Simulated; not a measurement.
**Al3Cu: altered inputs and their outcomes**

Aim, for Al3Cu: alter the input in ways that users do by mistake, and trace each outcome to its cause.

Computed with an electronic-structure code (DFT r2SCAN, scalar-relativistic, plane waves, PAW, unless a step's input says otherwise).

3 further runs of the same task are left out: 2 that didn't finish, 1 set aside as unsound or not needed. Runs told in other sessions of the task aren't counted.

### Step 1. Starting point

The structure is tetragonal, space group P4/mmm (No. 123). The conventional cell has a = 2.778 Å, b = 2.778 Å, c = 7.513 Å, α = 90.00°, β = 90.00°, γ = 90.00°. Al (site symmetry 4/mmm) has 12 Al at 2.78 to 2.85 Å in its first shell of neighbours. Around Al (site symmetry 4mm) lie 4 Cu at 2.60 Å and 8 Al at 2.78 to 2.85 Å. Cu (site symmetry 4/mmm) has 8 Al at 2.60 Å and 4 Cu at 2.78 Å in its first shell of neighbours.

Structure file:

```cif
data_structure
_symmetry_space_group_name_H-M 'P 1'
_symmetry_Int_Tables_number 1
_cell_length_a 2.7784
_cell_length_b 2.7784
_cell_length_c 7.5134
_cell_angle_alpha 90.000
_cell_angle_beta 90.000
_cell_angle_gamma 90.000
_cell_volume 58.00
loop_
_atom_site_label
_atom_site_type_symbol
_atom_site_fract_x
_atom_site_fract_y
_atom_site_fract_z
_atom_site_occupancy
Al1 Al 0.00000 0.00000 0.50000 1
Al2 Al 0.50000 0.50000 0.22612 1
Al3 Al 0.50000 0.50000 0.77388 1
Cu1 Cu 0.00000 0.00000 0.00000 1
```

Source of the structure: the Materials Project (structure only). It is taken as it stands there.

### Step 2. The base run, which the others are set against

input.yaml reads:

```yaml
crystal:
  lattice:
    - [2.7784054294, 0.0, 0.0]
    - [0.0, 2.7784054294, 0.0]
    - [0.0, 0.0, 7.51340341]
  atoms:
    - { symbol: Al, position: [0.0, 0.0, 0.5] }
    - { symbol: Al, position: [0.5, 0.5, 0.22611551] }
    - { symbol: Al, position: [0.5, 0.5, 0.77388449] }
    - { symbol: Cu, position: [0.0, 0.0, 0.0] }
basis:
  ecutwfc: 500
kpoints:
  mp_grid: { grid: [16, 16, 6] }
hamiltonian:
  xc: r2scan
scf:
  occupations: { method: gaussian, width: 0.1 }
output:
  forces: true
  stress: true
  eigenvalues: true
  populations: true
  write_density: true
  write_potential: true
  elf: true
  volumetric_format: npy
```

Its results, from an earlier run: -2063.2062 eV/atom at zero smearing, pressure 0.49 GPa, largest force 0.154 eV/Å, no gap on the mesh, in 9 SCF cycles and 39 s.

Besides its fault, a trial may differ from the base in small things (no populations, a cap on cycles, a coarser mesh, a wider smearing) that keep it short.

### Step 3. Trial 1: an altered input

input.yaml, as its differences from that of step 2:

```diff
@@ -18,2 +18,5 @@
   occupations: { method: gaussian, width: 0.1 }
+  max_iter: 2
+  convergence: { accept_max_iter: true }
+  initial_density: { chi_scale: 0, normalization: atom }
 output:
@@ -22,6 +25 @@
   eigenvalues: true
-  populations: true
-  write_density: true
-  write_potential: true
-  elf: true
-  volumetric_format: npy
```

Run with:

```sh
dft run input.yaml --threads 1 --pin off --max-ram 2560MiB --backend cpu --events-out ev --progress --plain --runs-dir out
```

What it wrote:

```text
Warning: output.stress: scf.convergence.accept_max_iter lets an SCF close with its threshold on dr2 unmet. What such a close leaves in the stress no threshold then bounds, and a free energy that looks settled does not show it. To mend it, remove scf.convergence.accept_max_iter
settings of this run that can trade accuracy for cost: scf.convergence.accept_max_iter: true. Do not mix this run's numbers with those of runs without the same settings; the input reference describes each key
Warning: RAYON_NUM_THREADS=1 ignored (pool sized by the plan → 1); use --threads N
Engine: dft, aarch64-unknown-linux-gnu
Pseudopotentials: kind: paw
Pseudopotential: Al, paw, valence charge 3, recommended cutoff 500 eV (meta_gga), Al.paw
Pseudopotential: Cu, paw, valence charge 19, recommended cutoff 500 eV (meta_gga), Cu.paw
Functional definition: r2SCAN
  parameter k0 = 0.174
  parameter k1 = 0.065
  parameter a1 = 4.9479
  exchange = r2scan_x(k0 = k0, k1 = k1, a1 = a1)
  correlation = r2scan_c
Crystal: 4 atoms, lattice volume = 58.000 Å³
Basis set: ecut = 500 eV, 1459 PW (Γ), exchange–correlation on 96×96×240 points (64 copies of the dense FFT grid, shifted against one another)
Bands: 18, of which v1, the nominal top of the filled ones, is band 14 counted from 1 (13 counted from 0)
Symmetry: 16 space group operations
Space group: P4/mmm (ITA 123), of the structure as read, at distance tolerance 3.9e-5 Å
k-points: 180 of 1536
Non-local potential: Al, projectors of the file, l = 0: 2, l = 1: 2, l = 2: 1
Non-local potential: Cu, projectors of the file, l = 0: 3, l = 1: 2, l = 2: 3, l = 3: 1
PAW form: soft (Blöchl's): semilocal exchange-correlation on the pseudo side does not see the compensation charge
PAW frozen core: Al, regenerated for the run's functional (the file was generated under x = pbe(κ = 0.804, μ = 0.2195149727645171), c = pbe(β = 0.06672455060314922))
PAW frozen core: Cu, regenerated for the run's functional (the file was generated under x = pbe(κ = 0.804, μ = 0.2195149727645171), c = pbe(β = 0.06672455060314922))
PAW one-centre angular grid: Al, 302 points (default); XC on 160 Gauss nodes
PAW one-centre angular grid: Cu, 590 points (default); XC on 160 Gauss nodes
Initial density: superposition of atomic densities (neutral atoms: chi_scale 0, normalization atom)
Initial wavefunctions: pseudopotential atomic-orbital guess
Functional: x = r2scan, c = r2scan; τ floored in thin density (d = 2e-4 eV/Å³)
SCF iter   1: F=—  HF=-8254.601205 eV  |F-HF|=—  |Δ(HF+E_count)|=         —  Δρ=2.12e-1  dr2=2.34e1  dr2_τ=7.59e-2  ethr=3.10e-3  ⟨swp⟩=4.0  Hψ=35268  notcnv=0
preconditioner: auto → Kerker (q_TF=auto, 2.416 Å⁻¹)  [metal: Δε(μ)=0.004 eV  Ē_g=6.786 eV  σ=0.100 eV  W_gap=0.02  n_scr=16 (ndim 8)  ℏωp=21.8 eV  f_vac=0.000  D(μ)=1.67/eV (n_scr^D=8)]
SCF iter   2: F=-8239.226164 eV  HF=-8256.578408 eV  |F-HF|=1.74e1  |Δ(HF+E_count)|=    1.98e0  Δρ=1.82e-1  dr2=1.08e1  dr2_τ=7.86e-2  ethr=3.10e-3  ⟨swp⟩=4.7  Hψ=30392  notcnv=0
stopped at the declared iteration budget: scf.max_iter = 2 spent with dr2 = 1.1e1 eV against the standard gate 1.0e-7 eV (scf.convergence.accept_max_iter; the run is reported unconverged — every observable carries the unconverged density's error)
SCF 1 stopped at its iteration budget after 2 iterations (unconverged): F = -8239.226164 eV  dr2 = 1.08e1
SCF stopped at the declared iteration budget after 2 iterations (unconverged)
the last check of whether an eigenvalue changes by more than its tolerance under the output density was not made (not_closed_by_the_thresholds)
Free energy (F): -8239.226164 eV
Harris-Foulkes:  -8256.578408 eV  (|F-HF|=1.74e1)
Internal energy: -8239.219048 eV  (E = F + TS)
E sigma→0 (E₀):  -8239.222606 eV
Entropy (-TS):   -0.007116 eV (-1.779 meV/atom)
Fermi energy:    10.162792 eV
--- Per-component energies (eV) ---
  E_band       = -548.452219
  E_kinetic    = 363.370865
  E_local      = -7812.217319  (includes V_loc(G=0)·N_el)
  E_nonlocal   = 430.237351
  E_hartree    = 3767.557994
  E_xc         = -188.338623
  E_vxc        = -210.506318  (∫ρ·V_xc dr)
  E_paw        = -3062.196159  (= ΣΔE_a)
  E_vpaw       = -481.360970  (= ΣTr[D̂ρ^β])
  E_aug_tail   = 0.000154  (compensation charges beyond the density's cutoff)
  E_vtau       = 12.443958  (kinetic-family band-sum trace: ∫τ·v_τ [+ j·A + Jᵃ·Aᵃ] dr)
  E_ewald      = -1737.151879
  E_core_change = -0.481432  (= ΣΔE_core)
  E_smearing   = -0.007116  (= −TS)
  E_closure    = -0.000000  (closes the sum)
  Σ components = -8239.226164   (vs F -8239.226164, Δ=0.00e0)
--- Forces (eV/Å), atoms counted from 1 ---
  atom   1  Al    -0.00000000     0.00000000     0.00000000
  atom   2  Al     0.00000000     0.00000000     0.16464692
  atom   3  Al     0.00000000     0.00000000    -0.16464692
  atom   4  Cu     0.00000000    -0.00000000     0.00000000
  max |Σ_I F_I| component: 2.71e-19 eV/Å
--- Stress (GPa, compression-positive) ---
       18.062802       0.000000       0.000000
        0.000000      18.062802       0.000000
        0.000000       0.000000      13.842129
  P = ⅓ Tr σ = 16.6559 GPa (166.559 kbar)
--- Band table (eV; the first three rows and the last of 180) ---
  k-point 0: bands = ["-112.6563", "-67.5880", "-67.5342", "-67.5342", "-1.6048", "1.0704", "1.1647", "2.3514", "2.6710", "2.9576", "2.9576", "3.1874", "8.5139", "10.7520", "16.9271", "17.4409", "17.4409", "18.7918"]
  k-point 1: bands = ["-112.6563", "-67.5880", "-67.5342", "-67.5342", "-1.5263", "0.3226", "1.8782", "2.3514", "2.8487", "2.9576", "2.9576", "3.1874", "7.6078", "11.7813", "16.9467", "17.5134", "17.5134", "18.6875"]
  k-point 2: bands = ["-112.6563", "-67.5880", "-67.5342", "-67.5342", "-1.2916", "-0.3578", "2.2096", "2.3514", "2.9576", "2.9576", "3.1875", "3.6219", "6.1997", "13.5459", "16.9894", "17.7295", "17.7295", "17.8634"]
  k-point 179: bands = ["-112.6538", "-67.5852", "-67.5495", "-67.5495", "2.0192", "2.4123", "2.4123", "2.9248", "3.5063", "8.2860", "8.2860", "8.3705", "8.3705", "9.8432", "9.8613", "10.4126", "11.6217", "13.7336"]
settings of this run that can trade accuracy for cost: scf.convergence.accept_max_iter: true. Do not mix this run's numbers with those of runs without the same settings; the input reference describes each key
```

It took 49 s on 1 thread of Arm Neoverse V1, shared host; peak memory 0.58 GiB.

What went wrong: The run did not converge. The fault is an unconverged density accepted at the iteration limit. The numbers come from a density that isn't self-consistent. Remedy: a higher limit and no acceptance.

### Step 4. Trial 2: an altered input

input.yaml, as its differences from that of step 2:

```diff
@@ -17,3 +17,3 @@
 scf:
-  occupations: { method: gaussian, width: 0.1 }
+  occupations: { method: fixed }
 output:
@@ -22,6 +22 @@
   eigenvalues: true
-  populations: true
-  write_density: true
-  write_potential: true
-  elf: true
-  volumetric_format: npy
```

Run with:

```sh
dft run input.yaml --threads 1 --pin off --max-ram 2560MiB --backend cpu --events-out ev --progress --plain --runs-dir out
```

What it wrote:

```text
Warning: RAYON_NUM_THREADS=1 ignored (pool sized by the plan → 1); use --threads N
Engine: dft, aarch64-unknown-linux-gnu
Pseudopotentials: kind: paw
Pseudopotential: Al, paw, valence charge 3, recommended cutoff 500 eV (meta_gga), Al.paw
Pseudopotential: Cu, paw, valence charge 19, recommended cutoff 500 eV (meta_gga), Cu.paw
Functional definition: r2SCAN
  parameter k0 = 0.174
  parameter k1 = 0.065
  parameter a1 = 4.9479
  exchange = r2scan_x(k0 = k0, k1 = k1, a1 = a1)
  correlation = r2scan_c
Crystal: 4 atoms, lattice volume = 58.000 Å³
Basis set: ecut = 500 eV, 1459 PW (Γ), exchange–correlation on 96×96×240 points (64 copies of the dense FFT grid, shifted against one another)
Bands: 18, of which v1, the nominal top of the filled ones, is band 14 counted from 1 (13 counted from 0)
Symmetry: 16 space group operations
Space group: P4/mmm (ITA 123), of the structure as read, at distance tolerance 3.9e-5 Å
k-points: 180 of 1536
Non-local potential: Al, projectors of the file, l = 0: 2, l = 1: 2, l = 2: 1
Non-local potential: Cu, projectors of the file, l = 0: 3, l = 1: 2, l = 2: 3, l = 3: 1
PAW form: soft (Blöchl's): semilocal exchange-correlation on the pseudo side does not see the compensation charge
PAW frozen core: Al, regenerated for the run's functional (the file was generated under x = pbe(κ = 0.804, μ = 0.2195149727645171), c = pbe(β = 0.06672455060314922))
PAW frozen core: Cu, regenerated for the run's functional (the file was generated under x = pbe(κ = 0.804, μ = 0.2195149727645171), c = pbe(β = 0.06672455060314922))
PAW one-centre angular grid: Al, 302 points (default); XC on 160 Gauss nodes
PAW one-centre angular grid: Cu, 590 points (default); XC on 160 Gauss nodes
Initial density: superposition of atomic densities (neutral atoms: chi_scale 0, normalization atom), corrected by the library's trained network
Initial wavefunctions: pseudopotential atomic-orbital guess
Functional: x = r2scan, c = r2scan; τ floored in thin density (d = 2e-4 eV/Å³)
SCF iter   1: F=—  HF=-8251.384120 eV  |F-HF|=—  |Δ(HF+E_count)|=         —  Δρ=1.31e-2  dr2=9.49e-2  dr2_τ=1.90e-2  ethr=1.77e-3  ⟨swp⟩=4.4  Hψ=14729  notcnv=0  defer=292
preconditioner: auto → none  [insulator: Δε(μ)=0.021 eV  Ē_g=9.123 eV  n_scr=16 (ndim 8)  ℏωp=21.8 eV  f_vac=0.000  ε∞_Penn≈6.7]
SCF iter   2: F=—  HF=-8251.428087 eV  |F-HF|=—  |Δ(HF+E_count)|=   4.40e-2  Δρ=1.04e-2  dr2=1.44e-1  dr2_τ=7.04e-4  ethr=3.39e-4  ⟨swp⟩=2.6  Hψ=6989  notcnv=0  defer=330
SCF iter   3: F=—  HF=-8251.400937 eV  |F-HF|=—  |Δ(HF+E_count)|=   2.72e-2  Δρ=3.29e-3  dr2=1.38e-2  dr2_τ=4.77e-5  ethr=3.39e-4  ⟨swp⟩=2.3  Hψ=5014  notcnv=0  defer=344
SCF iter   4: F=—  HF=-8251.403504 eV  |F-HF|=—  |Δ(HF+E_count)|=   2.57e-3  Δρ=7.03e-3  dr2=3.58e-2  dr2_τ=8.00e-5  ethr=4.92e-5  ⟨swp⟩=2.4  Hψ=5267  notcnv=0  defer=356  recentre
SCF iter   5: F=—  HF=-8251.399882 eV  |F-HF|=—  |Δ(HF+E_count)|=   3.62e-3  Δρ=1.31e-3  dr2=2.18e-3  dr2_τ=7.55e-6  ethr=4.92e-5  ⟨swp⟩=2.3  Hψ=5932  notcnv=0  defer=356
SCF iter   6: F=—  HF=-8251.399734 eV  |F-HF|=—  |Δ(HF+E_count)|=   1.48e-4  Δρ=2.38e-4  dr2=5.11e-5  dr2_τ=3.70e-7  ethr=7.78e-6  ⟨swp⟩=2.0  Hψ=3811  notcnv=0  defer=357
SCF iter   7: F=—  HF=-8251.399741 eV  |F-HF|=—  |Δ(HF+E_count)|=   7.29e-6  Δρ=3.79e-5  dr2=1.95e-6  dr2_τ=2.46e-8  ethr=1.83e-7  ⟨swp⟩=1.9  Hψ=3918  notcnv=0  defer=11
SCF iter   8: F=—  HF=-8251.399742 eV  |F-HF|=—  |Δ(HF+E_count)|=   2.11e-7  Δρ=2.77e-5  dr2=2.89e-7  dr2_τ=1.37e-9  ethr=6.97e-9  ⟨swp⟩=2.1  Hψ=4554  notcnv=0  defer=11
SCF iter   9: F=-8251.399742 eV  HF=-8251.399742 eV  |F-HF|=7.55e-9  |Δ(HF+E_count)|=   2.65e-8  Δρ=5.80e-6  dr2=1.16e-8  dr2_τ=1.64e-10  ethr=3.57e-10  ⟨swp⟩=6.2  Hψ=15674  notcnv=0
WARN: a fill by count may have filled part of one level: at k-index 176 the highest filled band, 10.504764 eV, and the lowest empty band, 10.504764 eV, stand 0.000e0 eV apart, within the solve's uncertainty, 3.162e-4 eV. If they are one level, whatever splits it, however little, can move the result. A smearing (`scf.occupations.method` with a `width`) well over the split that the run's distortions make, where the deck can take one, can fill the level evenly. On an open shell (a free atom, a radical) an even fill, a smearing's or one that the run's symmetry operations hold, can lie tenths of an eV above a state that splits the level, and an energy difference taken against it is then off by as much. To look for that state on an open shell, re-run with `crystal.symmetry.detect: false`, without `crystal.symmetry.time_reversal: true` (on a non-collinear deck from a starting moment too), where the deck allows it, and compare the energies; that run can end on one of several states, or fail to converge. If the gap is true, a tighter SCF threshold (`scf.convergence.dr2_threshold`, or `saddle.dr2_threshold`, `phonons.dr2_threshold` by `fd` or `hamiltonian.hubbard.lr.dr2_threshold` where that key governs the SCF) lowers that uncertainty; where it stays it is the eigensolver's: a larger `scf.n_extra_bands` or, on support functions, `scf.eigensolver.kind: davidson` lowers it. See `scf.occupations.method`, Limitations, in the input reference
SCF 1 converged in 9 iterations: F = -8251.399742 eV  dr2 = 1.16e-8
SCF converged after 9 iterations
Free energy (F): -8251.399742 eV
Harris-Foulkes:  -8251.399742 eV  (|F-HF|=7.55e-9)
Internal energy: -8251.399742 eV  (E = F + TS)
E sigma→0 (E₀):  -8251.399742 eV
Fermi energy:    15.137009 eV
--- Per-component energies (eV) ---
  E_band       = -478.313342
  E_kinetic    = 372.392210
  E_local      = -7464.851804  (includes V_loc(G=0)·N_el)
  E_nonlocal   = 419.517800
  E_hartree    = 3448.625894
  E_xc         = -195.483094
  E_vxc        = -220.895872  (∫ρ·V_xc dr)
  E_paw        = -3093.967580  (= ΣΔE_a)
  E_vpaw       = -494.842771  (= ΣTr[D̂ρ^β])
  E_aug_tail   = 0.000145  (compensation charges beyond the density's cutoff)
  E_vtau       = 13.125398  (kinetic-family band-sum trace: ∫τ·v_τ [+ j·A + Jᵃ·Aᵃ] dr)
  E_ewald      = -1737.151879
  E_core_change = -0.481432  (= ΣΔE_core)
  E_smearing   = -0.000000  (= −TS)
  E_closure    = 0.000000  (closes the sum)
  Σ components = -8251.399742   (vs F -8251.399742, Δ=0.00e0)
--- Forces (eV/Å), atoms counted from 1 ---
  atom   1  Al    -0.00000000     0.00000000     0.00000000
  atom   2  Al    -0.00000000     0.00000000     0.60105374
  atom   3  Al    -0.00000000     0.00000000    -0.60105374
  atom   4  Cu     0.00000000     0.00000000     0.00000000
  max |Σ_I F_I| component: 2.17e-19 eV/Å
--- Stress (GPa, compression-positive) ---
        1.206547       0.000000       0.000000
        0.000000       1.206547       0.000000
        0.000000       0.000000       1.853938
  P = ⅓ Tr σ = 1.4223 GPa (14.223 kbar)
--- Band table (eV; the first three rows and the last of 180) ---
  k-point 0: bands = ["-107.4995", "-63.3071", "-63.2940", "-63.2940", "-1.5514", "1.0561", "1.3604", "5.3877", "5.5599", "6.3557", "6.3557", "6.6934", "8.5444", "11.1436", "17.0189", "17.4594", "17.4594", "18.6662"]
  k-point 1: bands = ["-107.4995", "-63.3071", "-63.2940", "-63.2940", "-1.4733", "0.3676", "2.1752", "5.3877", "5.4977", "6.3556", "6.3556", "6.6934", "7.8443", "12.0351", "17.0203", "17.5340", "17.5340", "18.6288"]
  k-point 2: bands = ["-107.4995", "-63.3071", "-63.2940", "-63.2940", "-1.2396", "-0.3137", "3.2142", "5.1897", "5.3878", "6.3556", "6.3556", "6.6934", "6.8887", "13.6781", "17.0232", "17.7568", "17.7568", "17.9785"]
  k-point 179: bands = ["-107.4968", "-63.3136", "-63.3136", "-63.3034", "4.5165", "5.2721", "5.2721", "6.1148", "7.0813", "8.3301", "8.3301", "8.5968", "8.5968", "9.8734", "9.8816", "10.9137", "12.2356", "13.8051"]
```

It took 37 s on 1 thread of Arm Neoverse V1, shared host; peak memory 0.61 GiB.

Cause: The run ends without an error, yet its numbers are not those of the crystal and state that were meant. The fault is fixed occupations on a metal. Bands cross the Fermi level, so no fixed count of filled bands holds at every k-point. It gives an energy at zero smearing 356 meV per atom above the sound run's, a pressure of 1.4 GPa against 0.5 and a largest force of 0.60 eV/Å against 0.15. The cure is a smearing.

[end of part 1 of 2]
